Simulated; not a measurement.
# WBr3F: from a guess to a relaxed structure, part 3 of 4

Where does this trial cell of WBr3F go when cell and atoms are let free?

DFT PBE, scalar-relativistic, plane waves, PAW. Earlier steps stand in the parts before.

### 4 Changed: occupations.method tetrahedron, width left out

The input, input.yaml:

```yaml
crystal:
  lattice:
    - [-1.9226529543, 1.9226529543, 7.3984801354]
    - [1.9226529543, -1.9226529543, 7.3984801354]
    - [1.9226529543, 1.9226529543, -7.3984801354]
  atoms:
    - { symbol: W, position: [0.25, 0.75, 0.5], spin: 2.39 }
    - { symbol: Br, position: [0.6055275605, 0.6055275605, 0.0], spin: -0.17 }
    - { symbol: Br, position: [0.3944724395, 0.3944724395, 0.0], spin: -0.17 }
    - { symbol: Br, position: [0.75, 0.25, 0.5], spin: -0.2 }
    - { symbol: F, position: [0.0, 0.0, 0.0] }
basis:
  ecutwfc: 420
kpoints:
  mp_grid: { grid: [12, 12, 12] }
hamiltonian:
  xc: pbe
scf:
  occupations: { method: tetrahedron }
output:
  forces: true
  eigenvalues: true
  stress: true
magnetization:
  spin_polarized: true
```

Command:

```bash
$ dft run input.yaml --threads 1 --pin off --max-ram 2560MiB --backend cpu --events-out ev --progress --plain --runs-dir out
```

Standard output:

```text
Warning: output.forces, output.stress, relax.cell or npt_langevin: where a Kohn–Sham band that disperses or a degenerate level is filled in part under the method tetrahedron, the forces or the stress that this run publishes need not agree with its energy (scf.occupations.method in the input reference, under Limitations); prefer a smearing scheme for the forces or the stress
Warning: RAYON_NUM_THREADS=1 ignored (pool sized by the plan → 1); use --threads N
basis.fft_grid_basis auto: the FFT boxes are laid along the combinations [[1, 0, 1], [0, 1, 1], [0, 0, 1]] of the cell's own vectors, 3.845, 3.845 and 7.882 Å long. The dense box has 27×27×54 points. Along the cell's own vectors, as sized, it would have 54×54×54, 4.00 times as many. Of the 8 symmetry operations that the crystal satisfies within crystal.symmetry.tolerance (time reversal apart; of a slab, those that keep its plane) the dense box along the cell's own vectors carries 8, and the one as laid loses 6 of those. basis.fft_grid_basis: typed keeps the cell's own vectors: state it where this run's energies or levels are differenced outside the engine with another run's, or held beside a run that keeps those vectors.
Engine: dft, x86_64-unknown-linux-gnu
Pseudopotentials: kind: paw
Pseudopotential: W, paw, valence charge 14, recommended cutoff 420 eV (normal), W.paw
Pseudopotential: Br, paw, valence charge 7, recommended cutoff 420 eV (normal), Br.paw
Pseudopotential: F, paw, valence charge 7, recommended cutoff 420 eV (normal), F.paw
Functional definition: PBE
  parameter kappa = 0.804
  parameter beta = 0.06672455060314922
  exchange = pbe_x(kappa = kappa, mu = beta*pi^2/3)
  correlation = pbe_c(beta = beta)
Crystal: 5 atoms, lattice volume = 109.397 Å³
Basis set: ecut = 420 eV, 2157 PW (Γ), FFT grids on a1+a3, a2+a3, a3, exchange–correlation on 54×54×108 points (8 copies of the dense FFT grid, shifted against one another)
Bands: 28, of which v1, the nominal top of the filled ones, is band 21 counted from 1 (20 counted from 0)
Symmetry: 8 space group operations
Space group: I-4m2 (ITA 119), of the structure as read, at distance tolerance 4.8e-5 Å
Magnetic group: BNS 119.315 (UNI 975), of the structure as read, at distance tolerance 4.8e-5 Å
k-points: 163 of 1728 (time reversal used)
Non-local potential: W, projectors of the file, l = 0: 3, l = 1: 2, l = 2: 2, l = 3: 1
Non-local potential: Br, projectors of the file, l = 0: 2, l = 1: 2, l = 2: 2
Non-local potential: F, projectors of the file, l = 0: 2, l = 1: 2, l = 2: 1
PAW form: soft (Blöchl's): semilocal exchange-correlation on the pseudo side does not see the compensation charge
PAW one-centre angular grid: W, 590 points (default); XC on 64 Gauss nodes
PAW one-centre angular grid: Br, 110 points (default); XC on 64 Gauss nodes
PAW one-centre angular grid: F, 110 points (default); XC on 64 Gauss nodes
Starting moments: Σ|m| = 2.93 μB on 4 of 5 sites
Initial wavefunctions: pseudopotential atomic-orbital guess
Functional: x = pbe(κ = 0.804, μ = 0.2195149727645171), c = pbe(β = 0.06672455060314922)
SCF iter   1: F=—  HF=-19555.032356 eV  |F-HF|=—  |Δ(HF+E_count)|=         —  Δρ=2.27e-1 (↑2.00e-1 ↓2.27e-1)  dr2=4.35e2  dr2_m=1.51e0  M=0.502 μB ∫|m|=0.561 μB  β_m=0.30  ethr=3.10e-3  ⟨swp⟩=7.7  Hψ=48897  notcnv=0
preconditioner: auto → Kerker (q_TF=auto, 2.326 Å⁻¹)  [metal: no gap  n_scr=24 (ndim 8)  ℏωp=20.7 eV  f_vac=0.008]
spin=Collinear: Kerker preconditioning applied to the charge; magnetization (m = ρ↑ − ρ↓) channel mixes plain (no charge-response kernel on spin).
SCF iter   2: F=—  HF=-19547.091531 eV  |F-HF|=—  |Δ(HF+E_count)|=    7.94e0  Δρ=1.05e-1 (↑1.05e-1 ↓9.85e-2)  dr2=3.15e1  dr2_m=4.98e-1  M=1.044 μB ∫|m|=1.260 μB  β_m=0.30  ethr=3.10e-3  ⟨swp⟩=4.0  Hψ=33127  notcnv=0  defer=687
SCF iter   3: F=—  HF=-19540.869890 eV  |F-HF|=—  |Δ(HF+E_count)|=    6.22e0  Δρ=6.38e-2 (↑6.38e-2 ↓5.96e-2)  dr2=1.37e1  dr2_m=2.22e-1  M=1.128 μB ∫|m|=1.355 μB  β_m=0.30  ethr=3.10e-3  ⟨swp⟩=2.5  Hψ=19321  notcnv=0  defer=652
SCF iter   4: F=—  HF=-19537.291943 eV  |F-HF|=—  |Δ(HF+E_count)|=    3.58e0  Δρ=3.71e-2 (↑3.71e-2 ↓3.47e-2)  dr2=7.45e0  dr2_m=1.09e-1  M=1.008 μB ∫|m|=1.420 μB  β_m=0.30  ethr=3.10e-3  ⟨swp⟩=4.2  Hψ=22835  notcnv=0  defer=638
SCF iter   5: F=—  HF=-19537.957338 eV  |F-HF|=—  |Δ(HF+E_count)|=   6.65e-1  Δρ=3.57e-2 (↑3.57e-2 ↓2.81e-2)  dr2=7.52e0  dr2_m=7.15e-2  M=1.139 μB ∫|m|=1.282 μB  β_m=0.30  ethr=3.10e-3  ⟨swp⟩=2.4  Hψ=19049  notcnv=0  defer=658
Mixer restart at iter 5: flushing history
spin-set hold released at iteration 5 (site moments contracting): the magnetisation degrees of freedom join the quasi-Newton model from the next iteration; the mixer history was flushed
SCF iter   6: F=—  HF=-19536.942424 eV  |F-HF|=—  |Δ(HF+E_count)|=    1.01e0  Δρ=1.08e-2 (↑1.08e-2 ↓9.22e-3)  dr2=7.93e-1  dr2_m=2.76e-2  M=1.167 μB ∫|m|=1.400 μB  β_m=0.36  ethr=3.10e-3  ⟨swp⟩=2.1  Hψ=18956  notcnv=0  defer=626
SCF iter   7: F=—  HF=-19536.894301 eV  |F-HF|=—  |Δ(HF+E_count)|=   4.81e-2  Δρ=1.19e-2 (↑1.19e-2 ↓9.38e-3)  dr2=5.27e-1  dr2_m=1.31e-2  M=1.108 μB ∫|m|=1.471 μB  β_m=0.62  ethr=1.89e-3  ⟨swp⟩=2.0  Hψ=13132  notcnv=0  defer=631
SCF iter   8: F=—  HF=-19536.908350 eV  |F-HF|=—  |Δ(HF+E_count)|=   1.40e-2  Δρ=7.68e-3 (↑7.68e-3 ↓6.34e-3)  dr2=4.09e-1  dr2_m=3.96e-3  M=1.189 μB ∫|m|=1.459 μB  β_m=0.56  ethr=1.26e-3  ⟨swp⟩=2.0  Hψ=13244  notcnv=0  defer=638
SCF iter   9: F=—  HF=-19536.896391 eV  |F-HF|=—  |Δ(HF+E_count)|=   1.20e-2  Δρ=6.41e-3 (↑6.41e-3 ↓5.29e-3)  dr2=3.56e-1  dr2_m=3.18e-3  M=1.219 μB ∫|m|=1.499 μB  β_m=0.78  ethr=9.74e-4  ⟨swp⟩=1.0  Hψ=11648  notcnv=0  defer=628
SCF iter  10: F=—  HF=-19536.887204 eV  |F-HF|=—  |Δ(HF+E_count)|=   9.19e-3  Δρ=5.48e-3 (↑5.48e-3 ↓4.78e-3)  dr2=2.42e-1  dr2_m=2.03e-3  M=1.261 μB ∫|m|=1.571 μB  β_m=0.89  ethr=8.48e-4  ⟨swp⟩=1.0  Hψ=8483  notcnv=0  defer=631
SCF iter  11: F=—  HF=-19536.874412 eV  |F-HF|=—  |Δ(HF+E_count)|=   1.28e-2  Δρ=2.48e-3 (↑1.43e-3 ↓2.48e-3)  dr2=3.41e-2  dr2_m=9.83e-4  M=1.330 μB ∫|m|=1.731 μB  β_m=0.36  ethr=5.77e-4  ⟨swp⟩=1.0  Hψ=8493  notcnv=0  defer=634
SCF iter  12: F=—  HF=-19536.875112 eV  |F-HF|=—  |Δ(HF+E_count)|=   7.00e-4  Δρ=1.42e-3 (↑1.42e-3 ↓9.06e-4)  dr2=8.93e-4  dr2_m=1.26e-3  M=1.377 μB ∫|m|=1.872 μB  β_m=0.97  ethr=8.12e-5  ⟨swp⟩=1.9  Hψ=12365  notcnv=0  defer=640
SCF iter  13: F=—  HF=-19536.878998 eV  |F-HF|=—  |Δ(HF+E_count)|=   3.89e-3  Δρ=2.67e-3 (↑2.67e-3 ↓7.42e-4)  dr2=2.23e-2  dr2_m=1.12e-3  M=1.446 μB ∫|m|=2.070 μB  β_m=0.67  ethr=2.13e-6  ⟨swp⟩=3.0  Hψ=20783  notcnv=0  defer=641
SCF iter  14: F=—  HF=-19536.878507 eV  |F-HF|=—  |Δ(HF+E_count)|=   4.91e-4  Δρ=1.17e-3 (↑1.17e-3 ↓5.02e-4)  dr2=9.00e-4  dr2_m=6.61e-4  M=1.555 μB ∫|m|=2.257 μB  β_m=0.89  ethr=2.13e-6  ⟨swp⟩=3.2  Hψ=19800  notcnv=0  defer=641
SCF iter  15: F=—  HF=-19536.878676 eV  |F-HF|=—  |Δ(HF+E_count)|=   1.69e-4  Δρ=2.78e-4 (↑2.78e-4 ↓1.88e-4)  dr2=4.11e-5  dr2_m=5.03e-5  M=1.535 μB ∫|m|=2.202 μB  β_m=0.95  ethr=2.13e-6  ⟨swp⟩=2.2  Hψ=15149  notcnv=0  defer=642
SCF iter  16: F=—  HF=-19536.878624 eV  |F-HF|=—  |Δ(HF+E_count)|=   5.17e-5  Δρ=3.42e-4 (↑3.42e-4 ↓1.12e-4)  dr2=4.31e-4  dr2_m=1.53e-5  M=1.563 μB ∫|m|=2.256 μB  β_m=0.95  ethr=9.77e-8  ⟨swp⟩=3.1  Hψ=21845  notcnv=0  defer=644
SCF iter  17: F=—  HF=-19536.878518 eV  |F-HF|=—  |Δ(HF+E_count)|=   1.07e-4  Δρ=1.35e-4 (↑1.35e-4 ↓6.81e-5)  dr2=8.95e-5  dr2_m=2.08e-6  M=1.573 μB ∫|m|=2.271 μB  β_m=0.97  ethr=9.77e-8  ⟨swp⟩=2.5  Hψ=16908  notcnv=0  defer=644
SCF iter  18: F=—  HF=-19536.878542 eV  |F-HF|=—  |Δ(HF+E_count)|=   2.42e-5  Δρ=2.23e-5 (↑2.23e-5 ↓7.62e-6)  dr2=2.23e-6  dr2_m=7.88e-8  M=1.570 μB ∫|m|=2.263 μB  β_m=0.99  ethr=9.77e-8  ⟨swp⟩=2.0  Hψ=10698  notcnv=0  defer=644
SCF iter  19: F=—  HF=-19536.878531 eV  |F-HF|=—  |Δ(HF+E_count)|=   1.09e-5  Δρ=9.86e-6 (↑9.86e-6 ↓5.59e-6)  dr2=2.60e-7  dr2_m=9.47e-9  M=1.571 μB ∫|m|=2.264 μB  β_m=0.93  ethr=5.31e-9  ⟨swp⟩=2.0  Hψ=13544  notcnv=0  defer=644
iter 20 did not close the SCF: its close was put off for a magnetic moment that had not settled (scf_convergence_deferred on its scf_iter line)
SCF iter  20: F=-19536.878533 eV  HF=-19536.878533 eV  |F-HF|=1.62e-8  |Δ(HF+E_count)|=   1.92e-6  Δρ=3.32e-6 (↑3.32e-6 ↓2.46e-6)  dr2=2.88e-8  dr2_m=2.84e-9  M=1.571 μB ∫|m|=2.264 μB  β_m=0.94  ethr=2.38e-10  ⟨swp⟩=9.7  Hψ=38470  notcnv=0
iter 21 met the thresholds in force, and the SCF goes on: an eigenvalue changes by 88.64 meV, over its tolerance of 10.00 meV (output.eigenvalues, Limitations)
SCF iter  21: F=-19536.878531 eV  HF=-19536.878531 eV  |F-HF|=3.01e-9  |Δ(HF+E_count)|=   2.14e-6  Δρ=1.28e-6 (↑1.28e-6 ↓4.91e-7)  dr2=4.43e-9  dr2_m=3.78e-10  M=1.571 μB ∫|m|=2.264 μB  β_m=0.90  ethr=6.87e-11  ⟨swp⟩=2.1  Hψ=31712  notcnv=0
SCF iter  22: F=-19536.878530 eV  HF=-19536.878530 eV  |F-HF|=5.09e-11  |Δ(HF+E_count)|=   4.89e-7  Δρ=2.24e-7 (↑2.24e-7 ↓1.37e-7)  dr2=2.45e-10  dr2_m=1.94e-11  M=1.571 μB ∫|m|=2.264 μB  ethr=1.05e-11  ⟨swp⟩=1.2  Hψ=24167  notcnv=0
SCF 1 converged in 22 iterations: F = -19536.878530 eV  dr2 = 2.45e-10
this state was not tested for a lower state beside it, because cold or Methfessel-Paxton smearing, or corrected tetrahedra, fill the levels in a way that the test cannot read (fill_not_monotonic; see scf.lower_state_search)
SCF converged after 22 iterations
an eigenvalue changed by more than its tolerance at an iteration that met the thresholds in force, so the SCF went on 1 time: the last check found none over its tolerance
Magnetization: 1.5714 μB (21.7857 up, 20.2143 down)
Absolute magnetization: 2.2625 μB (∫|ρ↑−ρ↓|, with the PAW one-centre terms)
Spin contamination: 0.2040 ħ² per cell (⟨S²⟩ above its minimum at these occupations)
Per-site moments (μB) at R_I (Å): [(1.3677478241024967, 1.1216047770294502), (-0.08232281851274081, 1.1860061557504664), (-0.08232281851274091, 1.1860061557504664), (0.057498064294212364, 1.1216047770294502), (-0.15681141924763384, 1.2933983901651358)]
Free energy (F): -19536.878530 eV
Harris-Foulkes:  -19536.878530 eV  (|F-HF|=5.09e-11)
Internal energy: -19536.878510 eV  (E = F + TS)
E sigma→0 (E₀):  -19536.878530 eV
Entropy (-TS):   -0.000021 eV (-0.004 meV/atom)
Fermi energy:    7.000542 eV
--- Per-component energies (eV) ---
  E_band       = -307.853295
  E_kinetic    = 1048.535028
  E_local      = -2536.308068  (includes V_loc(G=0)·N_el)
  E_nonlocal   = 288.514102
  E_hartree    = 880.579423
  E_xc         = -1132.781800
  E_vxc        = -642.566077  (∫ρ·V_xc dr)
  E_paw        = -15504.205733  (= ΣΔE_a)
  E_vpaw       = -227.188705  (= ΣTr[D̂ρ^β])
  E_aug_tail   = 0.001978  (compensation charges beyond the density's cutoff)
  E_ewald      = -2581.213440
  E_smearing   = -0.000021  (= −TS)
  E_closure    = -0.000000  (closes the sum)
  Σ components = -19536.878530   (vs F -19536.878530, Δ=0.00e0)
--- Forces (eV/Å), atoms counted from 1 ---
  atom   1  W      0.00000000     0.00000000     0.00000000
  atom   2  Br     0.00000000     0.00000000    -0.01250579
  atom   3  Br     0.00000000     0.00000000     0.01250579
  atom   4  Br    -0.00000000     0.00000000     0.00000000
  atom   5  F      0.00000000     0.00000000     0.00000000
  max |Σ_I F_I| component: 6.86e-17 eV/Å
--- Stress (GPa, compression-positive) ---
        0.025881       0.000000      -0.000000
        0.000000       0.025881       0.000000
       -0.000000       0.000000       0.079283
  P = ⅓ Tr σ = 0.0437 GPa (0.437 kbar)
--- Band table (eV; the first three rows and the last of 326) ---
  k-point 0 ↑: bands = ["-68.4929", "-32.8897", "-32.7727", "-32.7727", "-12.3943", "-10.8921", "-8.3089", "-7.9249", "1.7065", "1.7065", "1.7306", "2.4627", "3.0967", "3.3658", "3.3658", "5.1753", "5.5458", "5.5458", "5.7081", "5.9926", "6.2002", "6.2002", "7.3727", "7.4403", "7.4403", "7.6241", "12.6037", "13.2784"]
  k-point 1 ↑: bands = ["-68.4928", "-32.8894", "-32.7745", "-32.7743", "-12.3888", "-10.8202", "-8.2892", "-7.9397", "0.9262", "1.3535", "1.6754", "2.7299", "3.2460", "3.2832", "3.7081", "5.0773", "5.3040", "5.4803", "6.0690", "6.1958", "6.3546", "6.5204", "7.1101", "7.3059", "7.6018", "8.1019", "12.7819", "13.5392"]
  k-point 2 ↑: bands = ["-68.4927", "-32.8885", "-32.7792", "-32.7786", "-12.3750", "-10.6301", "-8.2349", "-7.9911", "-0.0495", "0.9104", "1.4579", "2.8287", "2.9803", "3.3603", "4.5491", "4.8113", "5.0154", "5.6550", "6.0792", "6.2182", "6.4712", "6.9318", "6.9459", "7.6714", "7.6732", "9.5694", "13.0718", "14.2009"]
  k-point 162 ↓: bands = ["-67.7828", "-32.0310", "-31.7647", "-31.7647", "-12.6555", "-10.8061", "-8.6388", "-7.7076", "1.0219", "1.7500", "1.7500", "3.7474", "3.7474", "3.7758", "3.9558", "4.9843", "4.9843", "5.7734", "6.1797", "6.3876", "6.3876", "6.6201", "6.8588", "8.1210", "8.1210", "8.9893", "12.5287", "13.9085"]
```

It took 93 s on 1 thread of Intel Xeon 6985P-C at 2.30GHz (Granite Rapids), shared host; peak memory 0.94 GiB.

| run | ending | energy change | pressure (GPa) | gap (eV) | abs. moment (μB) | force (eV/Å) | cycles | time |
| --- | --- | --- | --- | --- | --- | --- | --- | --- |
| step 3 | converged | 0 | 0.0 | 0.00 | 2.21 | 0.00 | - | 18 min |
| variant | converged | +0.3 meV/atom (σ→0) | 0.0 | 0.00 | 2.26 | 0.01 | 22 | 93 s |

Changing the smearing moves the energy by +0.3 meV/atom (σ→0 values), and the absolute moment goes from 2.21 to 2.26 μB.

(Continued in part 4 of 4.)
